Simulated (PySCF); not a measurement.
# CH4BNO− (SMILES [BH2-]NC=O) at U-r2SCAN/def2-SVP

Aim: the vertical ionisation energy of CH4BNO− at U-r2SCAN/def2-SVP, from 2 runs. Input form: a Python script.

The results are computed with PySCF 2.14.0.

### 1 The system as given

CH4BNO− has 8 atoms, charge -1, and is taken as a doublet. SMILES: `[BH2-]NC=O`. Geometry: relaxed at GFN2-xTB.

Bond lengths: B1–N2 1.423 Å, N2–C3 1.376 Å, C3–O4 1.266 Å, B1–H5 1.199 Å, B1–H6 1.180 Å, N2–H7 1.013 Å, C3–H8 1.118 Å. Angles: B1–N2–C3 133.7°, N2–C3–O4 127.4°, B1–N2–H7 115.3°, C3–N2–H7 110.9°, N2–B1–H5 116.4°, N2–B1–H6 122.0°, N2–C3–H8 112.3°, O4–C3–H8 120.3°, H5–B1–H6 121.7°.

### 2 A single-point energy at U-r2SCAN/def2-SVP

job.py reads:

```python
from pyscf import gto, dft

mol = gto.M(
    atom='''
B     -0.378840     1.193730    -0.384980
N      0.373680     0.078060     0.077210
C      0.065520    -1.239200     0.328340
O     -1.057980    -1.806170     0.189110
H      0.220350     2.225190    -0.510600
H     -1.523770     1.105570    -0.655760
H      1.350860     0.264020     0.268590
H      0.950190    -1.821200     0.688070
''',
    charge=-1,
    spin=1,
    verbose=4,
    basis='def2-svp',
    max_memory=1860,
)

mf = dft.UKS(mol)
mf.xc = 'r2scan'
mf.conv_tol = 1e-10
mf.grids.level = 6
mf.kernel()
if not mf.converged:
    mf = mf.newton().run(mf.mo_coeff, mf.mo_occ)

energy = mf.e_tot
print('Final energy', energy)
```

Launch:

```console
$ OMP_NUM_THREADS=1 python job.py
```

The program printed:

```text
PySCF version 2.14.0

[INPUT] num. atoms = 8
[INPUT] num. electrons = 31
[INPUT] charge = -1
[INPUT] spin (= nelec alpha-beta = 2S) = 1
[INPUT] symmetry False subgroup None
[INPUT] Mole.unit = angstrom
[INPUT] Symbol           X                Y                Z      unit          X                Y                Z       unit  Magmom
[INPUT]  1 B     -0.378840000000   1.193730000000  -0.384980000000 AA   -0.715903845030   2.255822766677  -0.727506763435 Bohr   0.0
[INPUT]  2 N      0.373680000000   0.078060000000   0.077210000000 AA    0.706152858227   0.147512021284   0.145905754078 Bohr   0.0
[INPUT]  3 C      0.065520000000  -1.239200000000   0.328340000000 AA    0.123814855682  -2.341748613561   0.620472675740 Bohr   0.0
[INPUT]  4 O     -1.057980000000  -1.806170000000   0.189110000000 AA   -1.999292445267  -3.413166634406   0.357366107416 Bohr   0.0
[INPUT]  5 H      0.220350000000   2.225190000000  -0.510600000000 AA    0.416401151548   4.204999675121  -0.964894159203 Bohr   0.0
[INPUT]  6 H     -1.523770000000   1.105570000000  -0.655760000000 AA   -2.879507976829   2.089224511535  -1.239206803445 Bohr   0.0
[INPUT]  7 H      1.350860000000   0.264020000000   0.268590000000 AA    2.552755432630   0.498925491408   0.507561539797 Bohr   0.0
[INPUT]  8 H      0.950190000000  -1.821200000000   0.688070000000 AA    1.795598866300  -3.441569218058   1.300263854529 Bohr   0.0

nuclear repulsion = 103.170002562832
number of shells = 36
number of NR pGTOs = 124
number of NR cGTOs = 76
basis = def2-svp
ecp = {}

******** <class 'pyscf.dft.uks.UKS'> ********
method = UKS
initial guess = minao
damping factor = 0
level_shift factor = 0
DIIS = <class 'pyscf.scf.diis.CDIIS'>
diis_start_cycle = 1
diis_space = 8
diis_damp = 0
SCF conv_tol = 1e-10
SCF conv_tol_grad = None
SCF max_cycles = 50
direct_scf = True
direct_scf_tol = 1e-13
number electrons alpha = 16  beta = 15
XC library pyscf.dft.libxc version 7.0.0
    S. Lehtola, C. Steigemann, M. J.T. Oliveira, and M. A.L. Marques.,  SoftwareX 7, 1–5 (2018)
XC functionals = r2scan
    J. W. Furness, A. D. Kaplan, J. Ning, J. P. Perdew, and J. Sun.,  J. Phys. Chem. Lett. 11, 8208-8215 (2020)
    J. W. Furness, A. D. Kaplan, J. Ning, J. P. Perdew, and J. Sun.,  J. Phys. Chem. Lett. 11, 9248-9248 (2020)
    J. W. Furness, A. D. Kaplan, J. Ning, J. P. Perdew, and J. Sun.,  J. Phys. Chem. Lett. 11, 8208-8215 (2020)
    J. W. Furness, A. D. Kaplan, J. Ning, J. P. Perdew, and J. Sun.,  J. Phys. Chem. Lett. 11, 9248-9248 (2020)
radial grids:
    Treutler-Ahlrichs [JCP 102, 346 (1995); DOI:10.1063/1.469408] (M4) radial grids

becke partition: Becke, JCP 88, 2547 (1988); DOI:10.1063/1.454033
pruning grids: <function nwchem_prune>
grids dens level: 6
symmetrized grids: False
atomic radii adjust function: <function treutler_atomic_radii_adjust>
small_rho_cutoff = 0
Set gradient conv threshold to 1e-05
tot grids = 388448
init E= -195.282307516726
[... the frontier-level lines of each cycle are left out ...]

cycle= 1 E= -194.894850816667  delta_E= 0.387  |g|= 0.642  |ddm|= 2.12
cycle= 2 E= -192.846503013817  delta_E= 2.05  |g|=    2  |ddm|= 4.78
cycle= 3 E= -195.014369350737  delta_E= -2.17  |g|= 0.34  |ddm|= 4.54
cycle= 4 E= -195.055357851192  delta_E= -0.041  |g|= 0.243  |ddm|= 0.74
cycle= 5 E= -195.086323665233  delta_E= -0.031  |g|= 0.0512  |ddm|= 0.311
cycle= 6 E= -195.087436410938  delta_E= -0.00111  |g|= 0.0211  |ddm|= 0.0776
cycle= 7 E= -195.087709722091  delta_E= -0.000273  |g|= 0.00791  |ddm|= 0.0424
cycle= 8 E= -195.087752438185  delta_E= -4.27e-05  |g|= 0.00298  |ddm|= 0.0128
cycle= 9 E= -195.087760436623  delta_E= -8e-06  |g|= 0.000955  |ddm|= 0.0061
cycle= 10 E= -195.087761294563  delta_E= -8.58e-07  |g|= 0.000331  |ddm|= 0.00169
cycle= 11 E= -195.087761409745  delta_E= -1.15e-07  |g|= 5.06e-05  |ddm|= 0.000771
cycle= 12 E= -195.087761411644  delta_E= -1.9e-09  |g|= 1.85e-05  |ddm|= 0.000101
cycle= 13 E= -195.087761411857  delta_E= -2.13e-10  |g|= 1.36e-05  |ddm|= 3.98e-05
cycle= 14 E= -195.087761411983  delta_E= -1.26e-10  |g|= 4.26e-06  |ddm|= 2.34e-05
cycle= 15 E= -195.087761411992  delta_E= -9.27e-12  |g|= 1.57e-06  |ddm|= 6.15e-06
Extra cycle  E= -195.08776141199  delta_E= 2.1e-12  |g|= 3.27e-06  |ddm|= 4.07e-06
converged SCF energy = -195.08776141199  <S^2> = 0.76408001  2S+1 = 2.0140308
Final energy -195.08776141198996
```

Wall time 1.8 min (1 thread of Arm Neoverse V1, shared host); peak memory 0.47 GiB.

### 3 Singlet neutral CH4BNO, same level

input.py reads:

```python
from pyscf import gto, dft

mol = gto.M(
    atom='''
B     -0.378840     1.193730    -0.384980
N      0.373680     0.078060     0.077210
C      0.065520    -1.239200     0.328340
O     -1.057980    -1.806170     0.189110
H      0.220350     2.225190    -0.510600
H     -1.523770     1.105570    -0.655760
H      1.350860     0.264020     0.268590
H      0.950190    -1.821200     0.688070
''',
    max_memory=1860,
    basis='def2-svp',
    verbose=3,
)

myscf = dft.RKS(mol)
myscf.xc = 'r2scan'
myscf.conv_tol = 1e-10
myscf.grids.level = 6
myscf.kernel()
if not myscf.converged:
    myscf = myscf.newton().run(myscf.mo_coeff, myscf.mo_occ)

energy = myscf.e_tot
print('E(%s) = %.9f' % ('R2SCAN', energy))
```

Launch:

```console
$ OMP_NUM_THREADS=1 python input.py
```

The program printed:

```text
converged SCF energy = -195.097382357569
E(R2SCAN) = -195.097382358
```

Run time: 42 s. Hardware: 1 thread of Arm Neoverse V1, shared host; peak memory 0.43 GiB.

### 4 Results

At U-r2SCAN/def2-SVP:

```
                                           quantity          value
                      doublet CH4BNO−: total energy  -195.08776 Eh
doublet CH4BNO−: HOMO energy (highest over α and β)        3.05 eV
 doublet CH4BNO−: LUMO energy (lowest over α and β)        4.90 eV
                              doublet CH4BNO−: ⟨S²⟩          0.764
               singlet neutral CH4BNO: total energy  -195.09738 Eh
              singlet neutral CH4BNO: dipole moment         3.63 D
                singlet neutral CH4BNO: HOMO energy       -6.46 eV
                singlet neutral CH4BNO: LUMO energy       -2.37 eV
              singlet neutral CH4BNO: HOMO–LUMO gap        4.09 eV
vertical detachment energy (to the singlet neutral)      -0.262 eV
```

In words: The species is unbound against losing an electron at this level, by 0.26 eV (−6.0 kcal/mol); missing correlation or diffuse functions can give that sign where the real anion is bound. Only the singlet of the ionised species was computed; a triplet could lie lower. The HOMO (doublet CH4BNO−) lies at positive energy, 3.05 eV, as semi-local functionals often give for anions; only total energies tell whether the electron is bound. Mulliken charges (singlet neutral CH4BNO) run from -0.28 on O4 to +0.21 on C3.
